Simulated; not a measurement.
# CH3BFN: a spread of methods and bases

Aim: run CH3BFN under a spread of inputs, and see what each costs and gives.

Method: the settings change from run to run; program: unnamed code, Gaussian basis.

### 1 The geometry

The geometry comes from an earlier relaxation with PBE0-D4 in a triple-zeta def2 set; it is a stationary point, not always the lowest conformer.

SMILES `FC1BN1`, 7 atoms, charge 0, spin multiplicity 1.

Atoms are counted from 1 here; the program's logs count them from 0.

Bond lengths: F1–C2 1.383 Å, C2–B3 1.547 Å, C2–N4 1.420 Å, C2–H5 1.087 Å, B3–N4 1.354 Å, B3–H6 1.181 Å, N4–H7 1.006 Å. Angles: F1–C2–B3 120.0°, F1–C2–N4 115.2°, F1–C2–H5 108.3°, B3–C2–N4 54.1°, B3–C2–H5 128.9°, N4–C2–H5 119.0°, C2–B3–N4 58.1°, C2–B3–H6 157.1°, N4–B3–H6 144.7°, C2–N4–B3 67.8°, C2–N4–H7 135.8°, B3–N4–H7 156.4°.

### 2 SVWN5/cc-pVTZ

Options: charge +1, multiplicity 2.

The input, in.yaml:

```yaml
crystal:
  periodic: [false, false, false]
  atoms:
    - {symbol: F, position_ang: [-0.676964, -1.661841, -0.329824]}
    - {symbol: C, position_ang: [-0.613748, -0.284551, -0.220007]}
    - {symbol: B, position_ang: [0.260259, 0.363761, 0.879715]}
    - {symbol: N, position_ang: [0.676791, 0.277408, -0.405680]}
    - {symbol: H, position_ang: [-1.456619, 0.139780, -0.760249]}
    - {symbol: H, position_ang: [0.559229, 0.711176, 1.968612]}
    - {symbol: H, position_ang: [1.312251, 0.386265, -1.178268]}
basis:
  gaussian: {orbitals: cc-pVTZ}
total_charge: 1
magnetization: {spin_polarized: true, initial_magnetization: 1}
hamiltonian: {xc: {name: SVWN5}}
output: {forces: true}
```

Command:

```bash
dft run in.yaml --threads 2 --pin off --events-out ev --progress --plain --max-ram 4352MiB
```

Output:

```text
Functional definition: SVWN5
  name "SVWN5"
  cite "Dirac, Proc. Camb. Phil. Soc. 26, 376 (1930) doi:10.1017/S0305004100016108"
  cite "Slater, Phys. Rev. 81, 385 (1951) doi:10.1103/PhysRev.81.385"
  cite "Vosko, Wilk & Nusair, Can. J. Phys. 58, 1200 (1980) doi:10.1139/p80-159"
  exchange = slater_x
  correlation = vwn5_c
877 factors; their error is unknown
mean field evaluation 1: about -5894.0477 eV, gradient 7.0e1 eV
mean field evaluation 2: about -5798.8714 eV, gradient 1.5e2 eV
mean field evaluation 4: about -5908.2087 eV, gradient 3.8e1 eV
mean field evaluation 8: about -5913.3142 eV, gradient 4.1e-1 eV
mean field evaluation 16: about -5913.2905 eV, gradient 5.0e-4 eV
mean field -5913.29052744 eV, -217.3094187110 hartree, gradient 6.5e-5 eV, S^2 0.751014; 4 other end points of the search recorded, 0 dependent functions left out
the calculation of the forces begins
reference -5913.29055680 eV, -217.3094197900 hartree; 15, 14 occupied and 147, 148 virtual orbitals, 877 factors
Total energy: -5913.29055680 eV, -217.3094197900 hartree
Atom 0 at    -0.676964    -1.661841    -0.329824 Å, force     0.124803     2.316660     0.409441 eV/Å
Atom 1 at    -0.613748    -0.284551    -0.220007 Å, force    -0.116559    -3.840617    -4.070193 eV/Å
Atom 2 at     0.260259     0.363761     0.879715 Å, force     3.280985     1.641568     0.601378 eV/Å
Atom 3 at     0.676791     0.277408    -0.405680 Å, force    -2.265851    -0.269500     2.869337 eV/Å
Atom 4 at    -1.456619     0.139780    -0.760249 Å, force    -1.089056     0.423023     0.548454 eV/Å
Atom 5 at     0.559229     0.711176     1.968612 Å, force    -0.600156    -0.009431     0.528749 eV/Å
Atom 6 at     1.312251     0.386265    -1.178268 Å, force     0.665835    -0.261703    -0.887166 eV/Å
Dipole moment:     0.193401     0.588421    -0.036407 e Å
```

It took 2.2 s on 2 threads of Arm Neoverse V1, shared host.

Largest force 5.597 eV/Å, ⟨S²⟩ 0.751.

### 3 PBE0/x2c-TZVPPall

This run has charge +1, multiplicity 2, restricted open-shell orbitals, atoms shaken by 0.03 Å, density fitting with def2-universal-jkfit, a grid of angular degree 23, D3(BJ) with three-body dispersion.

The input, in.yaml:

```yaml
crystal:
  periodic: [false, false, false]
  atoms:
    - {symbol: F, position_ang: [-0.638955, -1.692855, -0.315292]}
    - {symbol: C, position_ang: [-0.648427, -0.291051, -0.205039]}
    - {symbol: B, position_ang: [0.284035, 0.366405, 0.913283]}
    - {symbol: N, position_ang: [0.692575, 0.253288, -0.359215]}
    - {symbol: H, position_ang: [-1.486946, 0.095386, -0.701685]}
    - {symbol: H, position_ang: [0.596955, 0.759258, 1.967863]}
    - {symbol: H, position_ang: [1.334016, 0.344523, -1.203455]}
basis:
  gaussian: {orbitals: x2c-TZVPPall, fitting: {mean_field: def2-universal-jkfit}, final_grid: {core_spheres: 8, valence_spheres: 7, degree: 23}}
total_charge: 1
magnetization: {spin_polarized: false, initial_magnetization: 1}
hamiltonian: {xc: {name: PBE0}, dispersion: d3bjatm}
```

Same command.

Output:

```text
Functional definition: PBE0
  name "PBE0"
  cite "Adamo & Barone, J. Chem. Phys. 110, 6158 (1999) doi:10.1063/1.478522"
  cite "Perdew, Burke & Ernzerhof, Phys. Rev. Lett. 77, 3865 (1996) doi:10.1103/PhysRevLett.77.3865"
  parent pbe
  parameter a = 0.25
  parameter kappa = 0.804
  parameter beta = 0.06672455060314922
  exchange = (1 - a)*pbe_x(kappa = kappa, mu = beta*pi^2/3) + a*exact_x
  correlation = pbe_c(beta = beta)
358 factors; integrals over basis functions are off by at most 1.7e0 eV
mean field evaluation 1: about -5947.1221 eV, gradient 7.5e1 eV
mean field evaluation 2: about -5947.1228 eV, gradient 7.5e1 eV
mean field evaluation 4: about -5955.6370 eV, gradient 2.8e1 eV
mean field evaluation 8: about -5957.3248 eV, gradient 3.0e-1 eV
mean field evaluation 16: about -5957.3251 eV, gradient 5.2e-5 eV
mean field evaluation 32: about -5956.8366 eV, gradient 1.4e1 eV
mean field -5957.32512548 eV, -218.9276603414 hartree, gradient 5.2e-5 eV, S^2 0.750000; 3 other end points of the search recorded, 0 dependent functions left out
reference -5957.32515051 eV, -218.9276612613 hartree; 15, 14 occupied and 151, 152 virtual orbitals, 358 factors
Total energy: -5957.40187481 eV, -218.9304808272 hartree
Relativity: scalar
```

Run time: 3.4 s. Hardware: 2 threads of Arm Neoverse V1, shared host.

### 4 B97M-V/x2c-TZVPPall

The input, in.yaml:

```yaml
crystal:
  periodic: [false, false, false]
  atoms:
    - {symbol: F, position_ang: [-0.676964, -1.661841, -0.329824]}
    - {symbol: C, position_ang: [-0.613748, -0.284551, -0.220007]}
    - {symbol: B, position_ang: [0.260259, 0.363761, 0.879715]}
    - {symbol: N, position_ang: [0.676791, 0.277408, -0.405680]}
    - {symbol: H, position_ang: [-1.456619, 0.139780, -0.760249]}
    - {symbol: H, position_ang: [0.559229, 0.711176, 1.968612]}
    - {symbol: H, position_ang: [1.312251, 0.386265, -1.178268]}
basis:
  gaussian: {orbitals: x2c-TZVPPall}
hamiltonian: {xc: {name: B97M-V}}
```

The command is unchanged.

Output:

```text
Functional definition: B97M-V
  name "B97M-V"
  cite "Mardirossian & Head-Gordon, J. Chem. Phys. 142, 074111 (2015) doi:10.1063/1.4907719"
  cite "Becke, J. Chem. Phys. 107, 8554 (1997) doi:10.1063/1.475007"
  cite "Vydrov & Van Voorhis, J. Chem. Phys. 133, 244103 (2010) doi:10.1063/1.3521275"
  # Of w^i u^j: cxij and so on, Table III.
  parameter cx00 = 1.000
  parameter cx01 = 1.308
  parameter cx02 = 1.901
  parameter cx10 = 0.416
  parameter cx11 = 3.070
  parameter css00 = 1.000
  parameter css02 = -1.855
  parameter css10 = -5.668
  parameter css32 = -20.497
  parameter css42 = -20.364
  parameter cos00 = 1.000
  parameter cos01 = 1.573
  parameter cos03 = -6.298
  parameter cos10 = 2.535
  parameter cos32 = -6.427
  parameter b = 6.0
  parameter c = 0.01
  gx(w, u) = cx00 + cx01*u + cx02*u^2 + (cx10 + cx11*u)*w
  gss(w, u) = css00 + css02*u^2 + css10*w + (css32*w^3 + css42*w^4)*u^2
  gos(w, u) = cos00 + cos01*u + cos03*u^3 + cos10*w + cos32*w^3*u^2
  exchange = spin_sum(e_x_unif_s*gx(b97_w, b97_u_x))
  correlation = spin_sum(e_c_pw_mod_same_spin*gss(b97_w, b97_u_same))
      + integral(e_c_pw_mod_opposite_spin*gos(b97_w_opposite, b97_u_opposite)) + vv10(b, c)
838 factors; their error is unknown
mean field evaluation 1: about -5967.0179 eV, gradient 5.6e1 eV
mean field evaluation 2: about -5955.1060 eV, gradient 8.8e1 eV
mean field evaluation 4: about -5973.3274 eV, gradient 5.9e0 eV
mean field evaluation 8: about -5973.4013 eV, gradient 2.3e-1 eV
mean field evaluation 16: about -5973.3844 eV, gradient 2.4e-4 eV
mean field -5973.38435073 eV, -219.5178259838 hartree, gradient 1.5e-5 eV, S^2 0.000000; 0 other end points of the search recorded, 0 dependent functions left out
reference -5973.38440404 eV, -219.5178279431 hartree; 15, 15 occupied and 151, 151 virtual orbitals, 838 factors
Total energy: -5973.38440404 eV, -219.5178279431 hartree
Relativity: scalar
```

Wall time 7 s (2 threads of Arm Neoverse V1, shared host).

### 5 HSE06/cc-pVTZ-DK

Options: unrestricted orbitals, atoms shaken by 0.08 Å, D4 dispersion, relativity set to none.

The input, in.yaml:

```yaml
crystal:
  periodic: [false, false, false]
  atoms:
    - {symbol: F, position_ang: [-0.694490, -1.623661, -0.336270]}
    - {symbol: C, position_ang: [-0.450863, -0.413923, -0.340371]}
    - {symbol: B, position_ang: [0.200410, 0.398688, 0.934163]}
    - {symbol: N, position_ang: [0.628290, 0.235181, -0.386538]}
    - {symbol: H, position_ang: [-1.662922, 0.049733, -0.654844]}
    - {symbol: H, position_ang: [0.666114, 0.721830, 2.064498]}
    - {symbol: H, position_ang: [1.367403, 0.389946, -1.163914]}
basis:
  gaussian: {orbitals: cc-pVTZ-DK}
magnetization: {spin_polarized: true, initial_magnetization: 0}
hamiltonian: {xc: {name: HSE06}, dispersion: d4, pseudopotentials: {relativity: none}}
```

The command is unchanged.

Output:

```text
Functional definition: HSE06
  name "HSE06"
  cite "Heyd, Scuseria & Ernzerhof, J. Chem. Phys. 118, 8207 (2003) doi:10.1063/1.1564060"
  cite "Krukau, Vydrov, Izmaylov & Scuseria, J. Chem. Phys. 125, 224106 (2006) doi:10.1063/1.2404663"
  cite "Heyd & Scuseria, J. Chem. Phys. 120, 7274 (2004) doi:10.1063/1.1668634"
  cite "Ernzerhof & Perdew, J. Chem. Phys. 109, 3313 (1998) doi:10.1063/1.476928"
  cite "Perdew, Burke & Ernzerhof, Phys. Rev. Lett. 77, 3865 (1996) doi:10.1103/PhysRevLett.77.3865"
  parent pbe
  parameter a = 0.25
  parameter omega = 0.11/bohr
  # The whole range is PBE's own exchange, as in plane waves. The composition of these papers is wPBEh.
  exchange = pbe_x - a*pbe_x_sr(omega) + a*exact_x_sr(omega)
  correlation = pbe_c
891 factors; their error is unknown
82 factors; integrals over basis functions are off by at most 3.7e-7 eV
mean field evaluation 1: about -5954.8000 eV, gradient 3.9e1 eV
mean field evaluation 2: about -5943.6468 eV, gradient 6.1e1 eV
mean field evaluation 4: about -5960.7141 eV, gradient 3.1e0 eV
mean field evaluation 8: about -5960.7596 eV, gradient 4.6e-2 eV
mean field evaluation 16: about -5960.7522 eV, gradient 4.9e-5 eV
mean field -5960.75220595 eV, -219.0536032257 hartree, gradient 8.6e-6 eV, S^2 0.000000; 0 other end points of the search recorded, 0 dependent functions left out
reference -5960.75224166 eV, -219.0536045380 hartree; 15, 15 occupied and 147, 147 virtual orbitals, 891 factors
WARN: the results are in doubt because the basis set is contracted for relativity, which is off
Total energy: -5960.82256045 eV, -219.0561887058 hartree
In doubt: the basis set is contracted for relativity, which is off
```

It took 3.5 s on 2 threads of Arm Neoverse V1, shared host; peak memory 0.35 GiB.

⟨S²⟩ 0.000. The log holds a warning on this run.

(Continued in part 2 of 2.)
